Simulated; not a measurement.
# Ag: response to strain

Aim: deform Ag (equal xy, yz and zx engineering shear strains of +2 %) and compute stress, forces and field gradients with LAPW, PAW and all-electron datasets made for the crystal.

Program: an electronic-structure code. Level of theory: DFT PBEsol, scalar-relativistic. These are calculated values, not measurements.

## (1) The starting structure

It takes space group Fm-3m (No. 225, cubic). Conventional cell: a = 4.086 Å, b = 4.086 Å, c = 4.086 Å, α = 90.00°, β = 90.00°, γ = 90.00°. Ag (site symmetry m-3m) has 12 Ag at 2.89 Å as nearest neighbours.

As a file:

```xyz
1
Lattice="0.0000 2.0431 2.0431 2.0431 0.0000 2.0431 2.0431 2.0431 0.0000" Properties=species:S:1:pos:R:3 pbc="T T T"
Ag    0.0000    0.0000    0.0000
```

## (2) After the deformation

Space group Fm-3m before, R-3m after.

## (3) Full-potential LAPW

Input file input.yaml:

```yaml
crystal:
  lattice:
    - [0.040862, 2.063531, 2.063531]
    - [2.063531, 0.040862, 2.063531]
    - [2.063531, 2.063531, 0.040862]
  atoms:
    - { symbol: Ag, position: [0.0, 0.0, 0.0] }
kpoints:
  mp_grid: { grid: [15, 15, 15] }
  band_path:
    path:
      - [0.0, 0.0, 0.0]
      - [0.5, 0.5, 0.5]
      - [0.2451701269, 0.5, 0.7548298731]
      - [-0.2451701269, 0.2451701269, 0.5]
      - [0.0, 0.0, 0.5]
      - [0.0, 0.0, 0.0]
      - [-0.3725850634, 0.0, 0.3725850634]
      - [0.0, 0.3725850634, 0.6274149366]
      - [0.0, 0.5, 0.5]
    npoints: 5
scf:
  occupations: { method: fermi_dirac, width: 0.03 }
hamiltonian:
  xc: pbesol
  pseudopotentials: { kind: all_electron, lapw: { basis_error: 0.0005 } }
output:
  forces: true
  stress: true
  eigenvalues: true
```

On the command line:

```
$ dft run input.yaml --threads 1 --pin off --max-ram 3072MiB --backend cpu --events-out ev --progress --plain --runs-dir out
```

Log (excerpt; [...] marks lines left out):

```text
LAPW: plane waves up to 8.328 Å⁻¹, error target 5.0e-4 eV per atom; small_component_spin mean_spin; Ag in spheres of 1.430 Å, 19 of its electrons in bands, Dirac shells []
[...]
Pseudopotentials: kind: all_electron
Pseudopotential: Ag, LAPW, valence charge 19, Koelling and Harmon's equation, gaussian nucleus
Functional definition: PBEsol
[...]
Crystal: 1 atoms, lattice volume = 17.052 Å³
Basis set: ecut = 264.2123700992047 eV, 169 PW (Γ), exchange–correlation at level 2
Bands: 14, of which v1, the nominal top of the filled ones, is band 10 counted from 1 (9 counted from 0)
Symmetry: 12 space group operations
Space group: R-3m (ITA 166), of the structure as read, at distance tolerance 2.6e-5 Å
k-points: 344 of 3375
[...]
SCF iter   1: F=—  HF=-144588.293595 eV  |F-HF|=—  |Δ(HF+E_count)|=         —  Δρ=2.29e-2  dr2=5.42e-2  ethr=2.83e-4  ⟨swp⟩=3.0  Hψ=35507  notcnv=0
[...]
SCF iter   6: F=-144588.003129 eV  HF=-144588.003130 eV  |F-HF|=1.02e-8  |Δ(HF+E_count)|=   6.79e-7  Δρ=5.46e-6  dr2=3.02e-9  ethr=4.98e-10  ⟨swp⟩=3.0  Hψ=14498  notcnv=0
[...]
NSCF: frozen V_eff on 41 k-points
SCF converged after 6 iterations
Free energy (F): -144588.003129 eV
[...]
E sigma→0 (E₀):  -144588.002593 eV
Entropy (-TS):   -0.001074 eV (-1.074 meV/atom)
Fermi energy:    18.686801 eV
[...]
--- Forces (eV/Å), atoms counted from 1 ---
  atom   1  Ag    -0.00000000    -0.00000000    -0.00000000
[...]
--- Stress (GPa, compression-positive) ---
       -2.623910      -0.679698      -0.679698
       -0.679698      -2.623910      -0.679698
       -0.679698      -0.679698      -2.623910
  P = ⅓ Tr σ = -2.6239 GPa (-26.239 kbar)
--- Band table (eV; the first three rows and the last of 344) ---
  k-point 0: bands = ["-73.2514", "-36.6622", "-36.6622", "-36.6604", "10.7601", "13.7210", "13.9031", "13.9031", "14.9084", "14.9084", "34.3803", "37.3969", "38.3490", "38.3490"]
[...]
```

Wall time 27 s (1 thread of Arm Neoverse V2, shared host); peak memory 0.48 GiB.

Read from it: pressure -2.62 GPa; no gap.

## (4) PAW with frozen cores

Input file input.yaml:

```yaml
crystal:
  lattice:
    - [0.040862, 2.063531, 2.063531]
    - [2.063531, 0.040862, 2.063531]
    - [2.063531, 2.063531, 0.040862]
  atoms:
    - { symbol: Ag, position: [0.0, 0.0, 0.0] }
kpoints:
  mp_grid: { grid: [15, 15, 15] }
scf:
  occupations: { method: fermi_dirac, width: 0.03 }
hamiltonian:
  xc: pbesol
  pseudopotentials: { kind: paw }
output:
  forces: true
  stress: true
  eigenvalues: true
  efg: { contact_densities: true }
  write_density: true
  write_potential: true
  elf: true
  volumetric_format: npy
```

On the command line:

```
$ dft run input.yaml --threads 1 --pin off --max-ram 3072MiB --backend cpu --events-out ev --progress --plain --runs-dir out
```

Log (excerpt; [...] marks lines left out):

```text
Ag: output.efg is read without spin–orbit coupling, which moves field gradients at and beside such atoms by some per cent and up to a factor of two; PAW files take it under magnetization.noncollinear and magnetization.spin_orbit
[...]
Pseudopotentials: kind: paw
Pseudopotential: Ag, paw, valence charge 19, recommended cutoff 420 eV (normal)
[... 1 set-up line as earlier in the session ...]
[...]
Crystal: 1 atoms, lattice volume = 17.052 Å³
Basis set: ecut = 420 eV, 333 PW (Γ), exchange–correlation on 40×40×40 points (8 copies of the dense FFT grid, shifted against one another)
Bands: 14, of which v1, the nominal top of the filled ones, is band 10 counted from 1 (9 counted from 0)
[... 2 set-up lines as earlier in the session ...]
k-points: 344 of 3375
[...]
SCF converged after 6 iterations
Free energy (F): -7522.239808 eV
[...]
E sigma→0 (E₀):  -7522.239271 eV
Entropy (-TS):   -0.001073 eV (-1.073 meV/atom)
Fermi energy:    17.249878 eV
[...]
--- Forces (eV/Å), atoms counted from 1 ---
  atom   1  Ag    -0.00000000     0.00000000     0.00000000
[...]
--- Stress (GPa, compression-positive) ---
       -2.599485      -0.680339      -0.680339
       -0.680339      -2.599485      -0.680339
       -0.680339      -0.680339      -2.599485
  P = ⅓ Tr σ = -2.5995 GPa (-25.995 kbar)
--- PAW observables at the nuclei: V_zz in 10²¹ V/m², potentials from the cell's mean, atoms counted from 1 ---
  atom   1  Ag V_zz =    -0.095525   η = 0.0000   by run symmetry: allowed
            electrostatic potential = -7482.865272 V   contact ρ = 946999.750869 e/Å³
--- Band table (eV; the first three rows and the last of 344) ---
  k-point 0: bands = ["-74.6906", "-38.1036", "-38.1036", "-38.1007", "9.3218", "12.2848", "12.4662", "12.4662", "13.4720", "13.4720", "32.9492", "35.9699", "36.9222", "36.9222"]
[...]
```

Run time: 6.4 s. Hardware: 1 thread of Arm Neoverse V2, shared host; peak memory 0.39 GiB.

Result: pressure -2.60 GPa; no gap; Vzz Ag -0.10 (η = 0.00) (10²¹ V/m²).

The fields are shown in the conventional cell of this run's space group, carried over from its grid by interpolation.

Density in a lattice plane of the grid's cell (edges 2.86 and 7.22 Å, at 0.000 of the third edge), which holds Ag.

Ten even steps from '0' (0.10 e/Å³) to '9' (21.12 e/Å³):
```
6410000014
1100000001
0000000000
0000000000
0000000000
0000000000
0000000000
0000000000
0000000000
0000000000
0000000000
0000000000
0000000000
0000000000
0000000000
0000000000
0000000000
1100000001
6410000014
9730000037
```
Columns run along the first of these edges and rows up along the second, over one cell in 10 and 20 even steps from the bottom left corner. Atoms in the plane (fractional): Ag at (0.00, 0.00).

ELF in the same plane.

Ten even steps from ' ' (0.16) to '@' (0.87):
```
##**==::      ::==**
==--::          ::--
                    
                    
          ..        
      ..::::::..    
      ..::--::..    
        ......      
                    
                    
                    
        ......      
      ..::--::..    
      ..::::::..    
          ..        
                    
                    
==--::          ::--
##**==::      ::==**
@@%%++::      ::++%%
```
Columns run along the first of these edges and rows up along the second, over one cell in 10 and 20 even steps from the bottom left corner. Atoms in the plane (fractional): Ag at (0.00, 0.00).

Both are smooth fields of the valence electrons: close to the nuclei they are not physical.

## (5) Datasets made for this crystal

Edit input.yaml of step 4 so:

```diff
@@ -13,3 +13,3 @@
   xc: pbesol
-  pseudopotentials: { kind: paw }
+  pseudopotentials: { kind: all_electron, datasets: crystal }
 output:
@@ -19,5 +19 @@
   efg: { contact_densities: true }
-  write_density: true
-  write_potential: true
-  elf: true
-  volumetric_format: npy
```

On the command line:

```
$ dft run input.yaml --threads 1 --pin off --max-ram 3072MiB --backend cpu --events-out ev --progress --plain --runs-dir out
```

Log (excerpt; [...] marks lines left out):

```text
[...]
Ag: output.efg is read without spin–orbit coupling, which moves field gradients at and beside such atoms by some per cent and up to a factor of two; PAW files take it under magnetization.noncollinear and magnetization.spin_orbit
[...]
[... 1 set-up line as earlier in the session ...]
Pseudopotential: Ag, paw, valence charge 19, recommended cutoff 260 eV (normal), Koelling and Harmon's equation, gaussian nucleus
[... 1 set-up line as earlier in the session ...]
[...]
Crystal: 1 atoms, lattice volume = 17.052 Å³
Basis set: ecut = 260 eV, 169 PW (Γ), exchange–correlation on 32×32×32 points (8 copies of the dense FFT grid, shifted against one another)
Bands: 10, of which v1, the nominal top of the filled ones, is band 6 counted from 1 (5 counted from 0)
[... 2 set-up lines as earlier in the session ...]
k-points: 344 of 3375
[...]
Fermi energy:    18.686765 eV
[...]
  The terms above E_closure are by the made datasets' own strengths, without shells solved beside the bands.
--- Forces (eV/Å), atoms counted from 1 ---
  atom   1  Ag    -0.00000000     0.00000000     0.00000000
[...]
--- Stress (GPa, compression-positive) ---
       -2.622441      -0.680227      -0.680227
       -0.680227      -2.622441      -0.680227
       -0.680227      -0.680227      -2.622441
  P = ⅓ Tr σ = -2.6224 GPa (-26.224 kbar)
  It holds what live shells' own plane waves past their cutoff add
--- PAW observables at the nuclei: V_zz in 10²¹ V/m², potentials from the cell's mean, atoms counted from 1 ---
  atom   1  Ag V_zz =    -0.096075   η = 0.0000   by run symmetry: allowed
            electrostatic potential = -7480.966928 V   contact ρ = 946993.692047 e/Å³
--- Band table (eV; the first three rows and the last of 344) ---
  k-point 0: bands = ["10.7601", "13.7210", "13.9031", "13.9031", "14.9083", "14.9083", "34.3800", "37.3967"]
[...]
```

Wall time 11 s (1 thread of Arm Neoverse V2, shared host); peak memory 0.45 GiB.

In short: pressure -2.62 GPa; no gap; Vzz Ag -0.10 (η = 0.00) (10²¹ V/m²).

## (6) Side by side

Stress (GPa, compression positive):

```tsv
method	xx	yy	zz	yz	xz	xy
LAPW	-2.62	-2.62	-2.62	-0.68	-0.68	-0.68
PAW	-2.60	-2.60	-2.60	-0.68	-0.68	-0.68
crystal datasets	-2.62	-2.62	-2.62	-0.68	-0.68	-0.68
```

| method | pressure (GPa) | Vzz Ag (10²¹ V/m²) | SCF cycles, all passes |
| --- | --- | --- | --- |
| LAPW | -2.62 | – | 6 |
| PAW | -2.60 | -0.10 | 6 |
| crystal datasets | -2.62 | -0.10 | 7 |

## (7) Outcome

| quantity | value |
| --- | --- |
| pressure | LAPW -2.62, PAW -2.60, crystal datasets -2.62 GPa |
| largest shear or deviatoric stress (LAPW) | 0.68 GPa |

What this shows: The largest part of the stress beyond the pressure is 0.68 GPa in size. No run of the undeformed cell stands beside it, so the pressure holds what the given cell had before the change. PAW: stress within 0.02 GPa of LAPW. Crystal datasets: stress within 0.01 GPa of LAPW.
